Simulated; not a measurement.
# Zr2CuSi2: a trial structure relaxed, part 2 of 3

The task: take a trial cell of Zr2CuSi2 to zero force and stress.

DFT PBE, scalar-relativistic, plane waves, PAW. Earlier steps stand in the parts before.

## Step 3: Coarse relaxation

The input, input.yaml:

```yaml
crystal:
  lattice:
    - [3.95299407, 0.0, 0.0]
    - [0.0, 3.95299407, 0.0]
    - [0.0, 0.0, 5.42756214]
  atoms:
    - { symbol: Zr, position: [0.5, 0.0, 0.5] }
    - { symbol: Zr, position: [0.0, 0.5, 0.5] }
    - { symbol: Si, position: [0.5, 0.5, 0.80279011] }
    - { symbol: Si, position: [0.5, 0.5, 0.19720989] }
    - { symbol: Cu, position: [0.0, 0.0, 0.0] }
basis:
  ecutwfc: 420
kpoints:
  mp_grid: { grid: [4, 4, 4] }
hamiltonian:
  xc: pbe
scf:
  occupations: { method: gaussian, width: 0.1 }
  lower_state_search: "off"
output:
  forces: true
  stress: true
  eigenvalues: true
relax:
  adjacent_minimum: "off"
  f_tol: 0.04
  max_steps: 70
  cell: { stress_tol: 0.4 }
```

On the command line:

```
> dft run input.yaml --threads 1 --pin off --max-ram 2560MiB --backend cpu --events-out ev --progress --plain --runs-dir out
```

The log of the run:

```text
Warning: RAYON_NUM_THREADS=1 ignored (pool sized by the plan → 1); use --threads N
Engine: dft, aarch64-unknown-linux-gnu
Pseudopotentials: kind: paw
Pseudopotential: Zr, paw, valence charge 12, recommended cutoff 420 eV (normal), Zr.paw
Pseudopotential: Si, paw, valence charge 4, recommended cutoff 420 eV (normal), Si.paw
Pseudopotential: Cu, paw, valence charge 19, recommended cutoff 420 eV (normal), Cu.paw
Functional definition: PBE
  parameter kappa = 0.804
  parameter beta = 0.06672455060314922
  exchange = pbe_x(kappa = kappa, mu = beta*pi^2/3)
  correlation = pbe_c(beta = beta)
Crystal: 5 atoms, lattice volume = 84.812 Å³
Basis set: ecut = 420 eV, 1651 PW (Γ), exchange–correlation on 54×54×80 points (8 copies of the dense FFT grid, shifted against one another)
Bands: 31, of which v1, the nominal top of the filled ones, is band 26 counted from 1 (25 counted from 0)
Symmetry: 16 space group operations
Space group: P4/mmm (ITA 123), of the structure as read, at distance tolerance 4.4e-5 Å
k-points: 18 of 64
Non-local potential: Zr, projectors of the file, l = 0: 3, l = 1: 2, l = 2: 2, l = 3: 2
Non-local potential: Si, projectors of the file, l = 0: 2, l = 1: 2, l = 2: 2
Non-local potential: Cu, projectors of the file, l = 0: 3, l = 1: 2, l = 2: 3, l = 3: 1
PAW form: soft (Blöchl's): semilocal exchange-correlation on the pseudo side does not see the compensation charge
PAW one-centre angular grid: Zr, 590 points (default); XC on 64 Gauss nodes
PAW one-centre angular grid: Si, 110 points (default); XC on 64 Gauss nodes
PAW one-centre angular grid: Cu, 590 points (default); XC on 64 Gauss nodes
Initial density: superposition of atomic densities (neutral atoms: chi_scale 0, normalization atom), corrected by the library's trained network
Initial wavefunctions: pseudopotential atomic-orbital guess
Functional: x = pbe(κ = 0.804, μ = 0.2195149727645171), c = pbe(β = 0.06672455060314922)
SCF iter   1: F=—  HF=-16262.497735 eV  |F-HF|=—  |Δ(HF+E_count)|=         —  Δρ=7.01e-3  dr2=1.01e-1  ethr=1.77e-3  ⟨swp⟩=5.4  Hψ=2221  notcnv=0
preconditioner: auto → Kerker (q_TF=auto, 2.507 Å⁻¹)  [metal: Δε(μ)=0.033 eV  Ē_g=5.159 eV  σ=0.100 eV  W_gap=0.18  n_scr=20 (ndim 8)  ℏωp=21.0 eV  f_vac=0.000  D(μ)=3.64/eV (n_scr^D=28)]
SCF iter   2: F=—  HF=-16262.486772 eV  |F-HF|=—  |Δ(HF+E_count)|=   1.10e-2  Δρ=3.73e-3  dr2=3.10e-2  ethr=1.99e-4  ⟨swp⟩=1.0  Hψ=702  notcnv=0
SCF iter   3: F=—  HF=-16262.481127 eV  |F-HF|=—  |Δ(HF+E_count)|=   5.65e-3  Δρ=1.18e-3  dr2=8.00e-4  ethr=6.07e-5  ⟨swp⟩=2.4  Hψ=736  notcnv=0
SCF iter   4: F=—  HF=-16262.480961 eV  |F-HF|=—  |Δ(HF+E_count)|=   1.66e-4  Δρ=6.10e-4  dr2=2.90e-4  ethr=1.57e-6  ⟨swp⟩=2.1  Hψ=984  notcnv=0
SCF iter   5: F=—  HF=-16262.480929 eV  |F-HF|=—  |Δ(HF+E_count)|=   3.17e-5  Δρ=1.49e-4  dr2=2.26e-5  ethr=5.68e-7  ⟨swp⟩=1.8  Hψ=580  notcnv=0
SCF iter   6: F=—  HF=-16262.480872 eV  |F-HF|=—  |Δ(HF+E_count)|=   5.75e-5  Δρ=3.30e-5  dr2=1.18e-6  ethr=4.42e-8  ⟨swp⟩=2.1  Hψ=682  notcnv=0
SCF iter   7: F=—  HF=-16262.480872 eV  |F-HF|=—  |Δ(HF+E_count)|=   1.58e-7  Δρ=7.27e-6  dr2=5.78e-8  ethr=1.96e-10  ⟨swp⟩=5.6  Hψ=2498  notcnv=0
SCF iter   8: F=-16262.480872 eV  HF=-16262.480872 eV  |F-HF|=3.53e-9  |Δ(HF+E_count)|=   6.27e-9  Δρ=3.20e-6  dr2=1.15e-8  ethr=1.13e-10  ⟨swp⟩=3.7  Hψ=1580  notcnv=0
SCF 1 converged in 8 iterations: F = -16262.480872 eV  dr2 = 1.15e-8
relax step   1: F+E_penalty+E_count = -16262.48087170 eV  Δ(F+E_penalty+E_count) = +0.000e0 eV  max|allowed force component| = 1.073e0 eV/Å  Δτ_max = 0.0000 Å  P = +22.348 GPa  Ω = 84.812 Å³  (8 SCF iters, dr2 threshold 1.00e-7 eV, accepted)
Crystal: 5 atoms, lattice volume = 97.109 Å³
Basis set: ecut = 420 eV, 1891 PW (Γ), exchange–correlation on 54×54×80 points (8 copies of the dense FFT grid, shifted against one another)
Initial density: handed on by an earlier stage of this run
Initial wavefunctions: those handed on with the density
SCF iter   1: F=—  HF=-16264.124363 eV  |F-HF|=—  |Δ(HF+E_count)|=         —  Δρ=4.80e-2  dr2=4.42e0  ethr=3.10e-3  ⟨swp⟩=6.8  Hψ=2354  notcnv=0
preconditioner: auto → Kerker (q_TF=auto, 2.451 Å⁻¹)  [metal: Δε(μ)=0.057 eV  Ē_g=5.370 eV  σ=0.100 eV  W_gap=0.31  n_scr=28 (ndim 8)  ℏωp=19.6 eV  f_vac=0.000  D(μ)=5.50/eV (n_scr^D=48)]
SCF iter   2: F=—  HF=-16263.796145 eV  |F-HF|=—  |Δ(HF+E_count)|=   3.28e-1  Δρ=5.14e-2  dr2=1.41e0  ethr=3.10e-3  ⟨swp⟩=3.0  Hψ=1295  notcnv=0  defer=7
SCF iter   3: F=—  HF=-16263.542228 eV  |F-HF|=—  |Δ(HF+E_count)|=   2.54e-1  Δρ=1.24e-2  dr2=6.59e-1  ethr=2.76e-3  ⟨swp⟩=2.0  Hψ=963  notcnv=0  defer=9
SCF iter   4: F=—  HF=-16263.441166 eV  |F-HF|=—  |Δ(HF+E_count)|=   1.01e-1  Δρ=1.14e-2  dr2=8.22e-2  ethr=1.29e-3  ⟨swp⟩=2.0  Hψ=792  notcnv=0  defer=11
SCF iter   5: F=—  HF=-16263.435121 eV  |F-HF|=—  |Δ(HF+E_count)|=   6.05e-3  Δρ=1.53e-3  dr2=1.18e-2  ethr=1.61e-4  ⟨swp⟩=2.0  Hψ=835  notcnv=0  defer=11
SCF iter   6: F=—  HF=-16263.433188 eV  |F-HF|=—  |Δ(HF+E_count)|=   1.93e-3  Δρ=8.66e-4  dr2=2.37e-3  ethr=2.32e-5  ⟨swp⟩=2.0  Hψ=694  notcnv=0  defer=11
SCF iter   7: F=—  HF=-16263.432845 eV  |F-HF|=—  |Δ(HF+E_count)|=   3.43e-4  Δρ=3.80e-4  dr2=2.44e-4  ethr=4.65e-6  ⟨swp⟩=2.1  Hψ=734  notcnv=0  defer=11
SCF iter   8: F=—  HF=-16263.432694 eV  |F-HF|=—  |Δ(HF+E_count)|=   1.51e-4  Δρ=5.22e-5  dr2=3.41e-6  ethr=4.77e-7  ⟨swp⟩=1.9  Hψ=699  notcnv=0  defer=11
SCF iter   9: F=-16263.432694 eV  HF=-16263.432695 eV  |F-HF|=2.07e-7  |Δ(HF+E_count)|=   6.01e-7  Δρ=1.57e-5  dr2=2.88e-7  ethr=9.80e-10  ⟨swp⟩=8.8  Hψ=2620  notcnv=0
the search or the solves at the SCF's close seem to have found levels that the self-consistency loop had missed (the run counts 1). By its estimate they hold under 1e-12 electrons; where the run keeps them, the occupations were computed again with them
SCF 2 converged in 9 iterations: F = -16263.432694 eV  dr2 = 2.88e-7
relax step   2: F+E_penalty+E_count = -16263.43269447 eV  Δ(F+E_penalty+E_count) = -9.518e-1 eV  max|allowed force component| = 6.130e-1 eV/Å  Δτ_max = 0.0313 Å  P = +4.085 GPa  Ω = 97.109 Å³  energy of the carried Pulay correction = -3.178e-3 eV  (9 SCF iters, dr2 threshold 5.00e-7 eV, accepted)
Crystal: 5 atoms, lattice volume = 100.623 Å³
Basis set: ecut = 420 eV, 1935 PW (Γ), exchange–correlation on 54×54×80 points (8 copies of the dense FFT grid, shifted against one another)
iter 1 solved again at ethr=6.26e-4 eV; its pass at ethr=3.10e-3 eV (dr2=3.19e-1 eV) is discarded
SCF iter   1: F=—  HF=-16263.546354 eV  |F-HF|=—  |Δ(HF+E_count)|=         —  Δρ=1.44e-2  dr2=3.23e-1  ethr=6.26e-4  ⟨swp⟩=1.0  Hψ=2754  notcnv=0
preconditioner: auto → Kerker (q_TF=auto, 2.436 Å⁻¹)  [metal: Δε(μ)=0.019 eV  Ē_g=4.715 eV  σ=0.100 eV  W_gap=0.10  n_scr=28 (ndim 8)  ℏωp=19.2 eV  f_vac=0.000  D(μ)=4.12/eV (n_scr^D=36)]
SCF iter   2: F=—  HF=-16263.515277 eV  |F-HF|=—  |Δ(HF+E_count)|=   3.11e-2  Δρ=3.07e-3  dr2=4.39e-2  ethr=6.26e-4  ⟨swp⟩=2.0  Hψ=758  notcnv=0
SCF iter   3: F=—  HF=-16263.506805 eV  |F-HF|=—  |Δ(HF+E_count)|=   8.47e-3  Δρ=2.65e-3  dr2=1.80e-2  ethr=8.61e-5  ⟨swp⟩=2.0  Hψ=812  notcnv=0
SCF iter   4: F=—  HF=-16263.504568 eV  |F-HF|=—  |Δ(HF+E_count)|=   2.24e-3  Δρ=9.35e-4  dr2=6.94e-4  ethr=3.54e-5  ⟨swp⟩=2.0  Hψ=646  notcnv=0
SCF iter   5: F=—  HF=-16263.504582 eV  |F-HF|=—  |Δ(HF+E_count)|=   1.48e-5  Δρ=7.36e-4  dr2=6.31e-4  ethr=1.36e-6  ⟨swp⟩=2.0  Hψ=989  notcnv=0
SCF iter   6: F=—  HF=-16263.504552 eV  |F-HF|=—  |Δ(HF+E_count)|=   3.08e-5  Δρ=1.12e-4  dr2=2.12e-5  ethr=1.24e-6  ⟨swp⟩=1.7  Hψ=598  notcnv=0
SCF iter   7: F=—  HF=-16263.504392 eV  |F-HF|=—  |Δ(HF+E_count)|=   1.60e-4  Δρ=5.73e-5  dr2=3.49e-6  ethr=4.16e-8  ⟨swp⟩=2.1  Hψ=741  notcnv=0
SCF iter   8: F=-16263.504391 eV  HF=-16263.504392 eV  |F-HF|=3.33e-7  |Δ(HF+E_count)|=   2.94e-7  Δρ=1.96e-5  dr2=4.19e-7  ethr=9.80e-10  ⟨swp⟩=6.4  Hψ=2663  notcnv=0
SCF 3 converged in 8 iterations: F = -16263.504391 eV  dr2 = 4.19e-7
relax step   3: F+E_penalty+E_count = -16263.50439122 eV  Δ(F+E_penalty+E_count) = -7.170e-2 eV  max|allowed force component| = 2.860e-1 eV/Å  Δτ_max = 0.0196 Å  P = +0.936 GPa  Ω = 100.623 Å³  energy of the carried Pulay correction = -4.009e-3 eV  (8 SCF iters, dr2 threshold 5.00e-7 eV, accepted)
Crystal: 5 atoms, lattice volume = 101.946 Å³
Basis set: ecut = 420 eV, 2011 PW (Γ), exchange–correlation on 54×54×80 points (8 copies of the dense FFT grid, shifted against one another)
iter 1 solved again at ethr=9.01e-5 eV; its pass at ethr=3.10e-3 eV (dr2=4.59e-2 eV) is discarded
SCF iter   1: F=—  HF=-16263.519558 eV  |F-HF|=—  |Δ(HF+E_count)|=         —  Δρ=5.60e-3  dr2=4.66e-2  ethr=9.01e-5  ⟨swp⟩=1.5  Hψ=2725  notcnv=0
preconditioner: auto → Kerker (q_TF=auto, 2.431 Å⁻¹)  [metal: Δε(μ)=0.008 eV  Ē_g=4.555 eV  σ=0.100 eV  W_gap=0.05  n_scr=28 (ndim 8)  ℏωp=19.1 eV  f_vac=0.000  D(μ)=4.25/eV (n_scr^D=36)]
SCF iter   2: F=—  HF=-16263.515316 eV  |F-HF|=—  |Δ(HF+E_count)|=   4.24e-3  Δρ=1.32e-3  dr2=6.72e-3  ethr=9.01e-5  ⟨swp⟩=1.9  Hψ=601  notcnv=0
SCF iter   3: F=—  HF=-16263.514119 eV  |F-HF|=—  |Δ(HF+E_count)|=   1.20e-3  Δρ=1.18e-3  dr2=2.56e-3  ethr=1.32e-5  ⟨swp⟩=2.0  Hψ=705  notcnv=0
SCF iter   4: F=—  HF=-16263.513827 eV  |F-HF|=—  |Δ(HF+E_count)|=   2.92e-4  Δρ=2.62e-4  dr2=7.60e-5  ethr=5.02e-6  ⟨swp⟩=1.8  Hψ=650  notcnv=0
SCF iter   5: F=—  HF=-16263.513664 eV  |F-HF|=—  |Δ(HF+E_count)|=   1.63e-4  Δρ=1.30e-4  dr2=1.67e-5  ethr=1.49e-7  ⟨swp⟩=2.0  Hψ=896  notcnv=0
SCF iter   6: F=—  HF=-16263.513668 eV  |F-HF|=—  |Δ(HF+E_count)|=   3.95e-6  Δρ=2.16e-5  dr2=9.05e-7  ethr=3.28e-8  ⟨swp⟩=2.0  Hψ=699  notcnv=0
SCF iter   7: F=-16263.513668 eV  HF=-16263.513668 eV  |F-HF|=1.09e-8  |Δ(HF+E_count)|=   1.67e-7  Δρ=6.64e-6  dr2=5.35e-8  ethr=9.80e-10  ⟨swp⟩=5.7  Hψ=2427  notcnv=0
SCF 4 converged in 7 iterations: F = -16263.513668 eV  dr2 = 5.35e-8
relax step   4: F+E_penalty+E_count = -16263.51366793 eV  Δ(F+E_penalty+E_count) = -9.277e-3 eV  max|allowed force component| = 6.915e-2 eV/Å  Δτ_max = 0.0141 Å  P = -0.022 GPa  Ω = 101.946 Å³  energy of the carried Pulay correction = -4.314e-3 eV  (7 SCF iters, dr2 threshold 5.00e-7 eV, accepted)
Crystal: 5 atoms, lattice volume = 102.008 Å³
Basis set: ecut = 420 eV, 2003 PW (Γ), exchange–correlation on 54×54×80 points (8 copies of the dense FFT grid, shifted against one another)
iter 1 solved again at ethr=5.93e-7 eV; its pass at ethr=3.10e-3 eV (dr2=3.03e-4 eV) is discarded
SCF iter   1: F=—  HF=-16263.514226 eV  |F-HF|=—  |Δ(HF+E_count)|=         —  Δρ=5.09e-4  dr2=3.11e-4  ethr=5.93e-7  ⟨swp⟩=2.0  Hψ=2665  notcnv=0
preconditioner: auto → Kerker (q_TF=auto, 2.431 Å⁻¹)  [metal: Δε(μ)=0.018 eV  Ē_g=4.503 eV  σ=0.100 eV  W_gap=0.10  n_scr=28 (ndim 8)  ℏωp=19.1 eV  f_vac=0.000  D(μ)=4.31/eV (n_scr^D=36)]
SCF iter   2: F=—  HF=-16263.514188 eV  |F-HF|=—  |Δ(HF+E_count)|=   3.74e-5  Δρ=2.33e-4  dr2=6.72e-5  ethr=5.93e-7  ⟨swp⟩=1.1  Hψ=559  notcnv=0
SCF iter   3: F=—  HF=-16263.514035 eV  |F-HF|=—  |Δ(HF+E_count)|=   1.53e-4  Δρ=1.70e-4  dr2=2.20e-5  ethr=1.32e-7  ⟨swp⟩=2.1  Hψ=764  notcnv=0
SCF iter   4: F=—  HF=-16263.514032 eV  |F-HF|=—  |Δ(HF+E_count)|=   3.59e-6  Δρ=2.55e-5  dr2=5.90e-7  ethr=4.30e-8  ⟨swp⟩=2.0  Hψ=771  notcnv=0
iter 5 did not close the SCF: its close was put off for the readings that it lacked (scf_convergence_deferred on its scf_iter line)
SCF iter   5: F=-16263.514031 eV  HF=-16263.514032 eV  |F-HF|=1.53e-7  |Δ(HF+E_count)|=   7.50e-8  Δρ=1.13e-5  dr2=1.13e-7  ethr=1.16e-9  ⟨swp⟩=2.0  Hψ=811  notcnv=0
SCF iter   6: F=-16263.514032 eV  HF=-16263.514032 eV  |F-HF|=4.77e-9  |Δ(HF+E_count)|=   3.99e-9  Δρ=2.16e-6  dr2=6.13e-9  ethr=2.21e-10  ⟨swp⟩=2.4  Hψ=1793  notcnv=0
SCF 5 converged in 6 iterations: F = -16263.514032 eV  dr2 = 6.13e-9
relax step   5: F+E_penalty+E_count = -16263.51403164 eV  Δ(F+E_penalty+E_count) = -3.637e-4 eV  max|allowed force component| = 1.081e-2 eV/Å  Δτ_max = 0.0046 Å  P = -0.007 GPa  Ω = 102.008 Å³  energy of the carried Pulay correction = -4.328e-3 eV  (6 SCF iters, dr2 threshold 2.99e-7 eV, accepted)
Basis set: ecut = 420 eV, 2003 PW (Γ), exchange–correlation on 60×60×80 points (8 copies of the dense FFT grid, shifted against one another)
Initial wavefunctions: pseudopotential atomic-orbital guess (no wavefunctions were taken with the density)
iter 1 solved again at ethr=3.29e-7 eV; its pass at ethr=3.10e-3 eV (dr2=1.68e-4 eV) is discarded
SCF iter   1: F=—  HF=-16263.510864 eV  |F-HF|=—  |Δ(HF+E_count)|=         —  Δρ=1.35e-3  dr2=5.64e-5  ethr=3.29e-7  ⟨swp⟩=3.0  Hψ=3607  notcnv=0
preconditioner: auto → Kerker (q_TF=auto, 2.431 Å⁻¹)  [metal: Δε(μ)=0.018 eV  Ē_g=4.501 eV  σ=0.100 eV  W_gap=0.10  n_scr=28 (ndim 8)  ℏωp=19.1 eV  f_vac=0.000  D(μ)=4.34/eV (n_scr^D=36)]
SCF iter   2: F=—  HF=-16263.519182 eV  |F-HF|=—  |Δ(HF+E_count)|=   8.32e-3  Δρ=7.43e-4  dr2=5.83e-5  ethr=1.11e-7  ⟨swp⟩=2.0  Hψ=998  notcnv=0
SCF iter   3: F=—  HF=-16263.521782 eV  |F-HF|=—  |Δ(HF+E_count)|=   2.60e-3  Δρ=1.95e-4  dr2=2.62e-6  ethr=1.11e-7  ⟨swp⟩=2.3  Hψ=734  notcnv=0
SCF iter   4: F=—  HF=-16263.521993 eV  |F-HF|=—  |Δ(HF+E_count)|=   2.11e-4  Δρ=7.28e-6  dr2=5.88e-8  ethr=5.14e-9  ⟨swp⟩=2.0  Hψ=790  notcnv=0
SCF iter   5: F=—  HF=-16263.521993 eV  |F-HF|=—  |Δ(HF+E_count)|=   1.17e-7  Δρ=4.45e-6  dr2=3.52e-8  ethr=1.15e-10  ⟨swp⟩=2.0  Hψ=1013  notcnv=0
SCF iter   6: F=—  HF=-16263.521993 eV  |F-HF|=—  |Δ(HF+E_count)|=   1.09e-8  Δρ=1.63e-6  dr2=6.25e-9  ethr=6.89e-11  ⟨swp⟩=2.0  Hψ=731  notcnv=0
SCF iter   7: F=-16263.521993 eV  HF=-16263.521993 eV  |F-HF|=3.42e-10  |Δ(HF+E_count)|=  2.26e-10  Δρ=7.92e-7  dr2=1.27e-9  ethr=6.27e-12  ⟨swp⟩=4.0  Hψ=1779  notcnv=0
SCF 6 converged in 7 iterations: F = -16263.521993 eV  dr2 = 1.27e-9
relax step   6: F+E_penalty+E_count = -16263.52199311 eV  Δ(F+E_penalty+E_count) = -7.961e-3 eV  max|allowed force component| = 1.054e-2 eV/Å  Δτ_max = 0.0000 Å  P = +0.105 GPa  Ω = 102.008 Å³  stress off target by 1.52e-1 GPa  SCF on the basis re-selected at this cell (its energy is not comparable with the rows above)  (7 SCF iters)
basis re-selected at this cell: Δ(F+E_penalty+E_count) = -7.961e-3 eV, ΔP = +0.112 GPa vs the last step (what re-selecting the basis moved, of the pressure what is left beyond the Pulay correction that the steps carried, after the strain that the cell walked since its last selection, with what the two solves' SCF thresholds leave and, on support functions, any second-order correction that the steps lacked; it is no measure of the basis error at this ecutwfc). The dense FFT grid was sized anew with the basis: this SCF ran on 30×30×40 points, the steps before it on 27×27×40, so part of this shift can come from that change (see relax.cell in the input reference). This SCF's stress stands 1.52e-1 GPa from its target on what of the cell is left free (relax.cell.stress_tol is 4.00e-1 GPa) and its largest allowed force component is 1.05e-2 eV/Å (relax.f_tol is 4.00e-2 eV/Å): within both
SCF converged after 7 iterations
Free energy (F): -16263.521993 eV
Harris-Foulkes:  -16263.521993 eV  (|F-HF|=3.42e-10)
Internal energy: -16263.500278 eV  (E = F + TS)
E sigma→0 (E₀):  -16263.511136 eV
Entropy (-TS):   -0.021715 eV (-4.343 meV/atom)
Fermi energy:    10.324991 eV
--- Per-component energies (eV) ---
  E_band       = -696.788953
  E_kinetic    = 1046.416689
  E_local      = -7201.289853  (includes V_loc(G=0)·N_el)
  E_nonlocal   = 612.546739
  E_hartree    = 3033.415595
  E_xc         = -520.903404
  E_vxc        = -587.652498  (∫ρ·V_xc dr)
  E_paw        = -8605.189057  (= ΣΔE_a)
  E_vpaw       = -633.643075  (= ΣTr[D̂ρ^β])
  E_aug_tail   = 0.000350  (compensation charges beyond the density's cutoff)
  E_ewald      = -4628.497338
  E_smearing   = -0.021715  (= −TS)
  E_closure    = -0.000000  (closes the sum)
  Σ components = -16263.521993   (vs F -16263.521993, Δ=0.00e0)
--- Forces (eV/Å), atoms counted from 1 ---
  atom   1  Zr     0.00000000    -0.00000000    -0.00000000
  atom   2  Zr    -0.00000000    -0.00000000     0.00000000
  atom   3  Si     0.00000000     0.00000000     0.01054058
  atom   4  Si    -0.00000000     0.00000000    -0.01054058
  atom   5  Cu    -0.00000000     0.00000000     0.00000000
  max |Σ_I F_I| component: 8.93e-29 eV/Å
--- Stress (GPa, compression-positive) ---
        0.151896       0.000000       0.000000
        0.000000       0.151896       0.000000
        0.000000       0.000000       0.010861
  P = ⅓ Tr σ = 0.1049 GPa (1.049 kbar)
--- Band table (eV; the first three rows and the last of 18) ---
  k-point 0: bands = ["-101.3611", "-58.7969", "-58.7310", "-58.7310", "-38.1797", "-37.9881", "-16.5336", "-16.5336", "-16.3679", "-16.1348", "-15.7594", "-15.7594", "0.5525", "5.1986", "5.3035", "7.2959", "7.9417", "7.9417", "8.2794", "8.4463", "8.8977", "9.1532", "9.1768", "9.1768", "9.4316", "9.4316", "10.2070", "11.8490", "13.4714", "13.4714", "13.6932"]
  k-point 1: bands = ["-101.3611", "-58.7969", "-58.7310", "-58.7310", "-38.1797", "-37.9881", "-16.5335", "-16.5335", "-16.3689", "-16.1350", "-15.7594", "-15.7594", "0.8515", "3.4475", "7.0811", "7.6307", "7.8431", "7.8431", "8.3240", "8.4804", "8.5537", "8.5537", "8.8417", "9.1177", "10.1093", "10.6595", "10.6595", "11.6389", "12.0539", "13.3488", "13.3488"]
  k-point 2: bands = ["-101.3611", "-58.7969", "-58.7310", "-58.7310", "-38.1797", "-37.9881", "-16.5335", "-16.5335", "-16.3700", "-16.1353", "-15.7594", "-15.7594", "1.4222", "2.3552", "7.6599", "7.7136", "7.7136", "8.3687", "8.3760", "8.3988", "8.3988", "8.5188", "9.0227", "9.0779", "9.9964", "10.3650", "11.8779", "11.8779", "12.3497", "13.1975", "13.1975"]
  k-point 17: bands = ["-101.3611", "-58.7969", "-58.7310", "-58.7310", "-38.0821", "-38.0821", "-16.7475", "-16.6025", "-16.2445", "-16.2445", "-15.6956", "-15.6548", "1.6991", "4.8068", "7.3067", "7.3067", "7.6024", "7.7540", "7.8270", "7.8270", "8.6281", "8.6833", "8.8065", "8.8436", "8.8436", "10.8969", "10.8969", "11.0520", "12.6738", "12.6738", "13.3128"]
--- Relaxed structure (5 steps of the walk, 5 accepted, 1 SCFs on fresh bases) ---
  F+E_penalty+E_count = -16263.52199311 eV   max|allowed force component| = 1.054e-2 eV/Å   (the final SCF, on the basis selected at the relaxed cell)
  cell:  # Å, volume = 102.0078 Å³
    - [4.265007646221103, 1.1696377534502965e-33, 0.0]
    - [1.1696377534502965e-33, 4.265007646221103, 0.0]
    - [0.0, 0.0, 5.607816301041239]
  atoms:
    - { symbol: Zr, position: [0.49999999999999994, 2.7405444443730648e-36, 0.5] }
    - { symbol: Zr, position: [-3.316058777691418e-34, 0.49999999999999994, 0.5] }
    - { symbol: Si, position: [0.49999999999999994, 0.49999999999999994, 0.8014952708350315] }
    - { symbol: Si, position: [0.49999999999999994, 0.49999999999999994, 0.1985047291649684] }
    - { symbol: Cu, position: [3.7941315307653865e-34, 1.0353167900964942e-35, 0.0] }
```

It took 43 s on 1 thread of Arm Neoverse N1, shared host; peak memory 0.4 GiB.

The steps of the relaxation:

```
step  E - E(step 1) (eV/cell)  largest force component (eV/Å)  pressure (GPa)  volume (Å³)
   1                   0.0000                          1.0735           22.35        84.81
   2                  -0.9518                          0.6130            4.08        97.11
   3                  -1.0235                          0.2860            0.94       100.62
   4                  -1.0328                          0.0692           -0.02       101.95
   5                  -1.0332                          0.0108           -0.01       102.01
   6                  -1.0411                          0.0105            0.10       102.01
```

Step 1 is the start. Step 6 repeats the geometry before it on a plane-wave basis chosen anew for that cell, so its energy need not be comparable with the rows above.

|  | before | after | change |
| --- | --- | --- | --- |
| a (Å) | 3.953 | 4.265 | +7.9 % |
| b (Å) | 3.953 | 4.265 | +7.9 % |
| c (Å) | 5.428 | 5.608 | +3.3 % |
| volume (Å³/atom) | 16.96 | 20.40 | +20.3 % |
| shortest distance (Å) | 2.141 | 2.226 | +4.0 % |
| space group (0.01 Å) | P4/mmm | P4/mmm | same |

The run keeps the 16 symmetry operations of the start, so it could not have lowered the symmetry.

(Continued in part 3 of 3.)
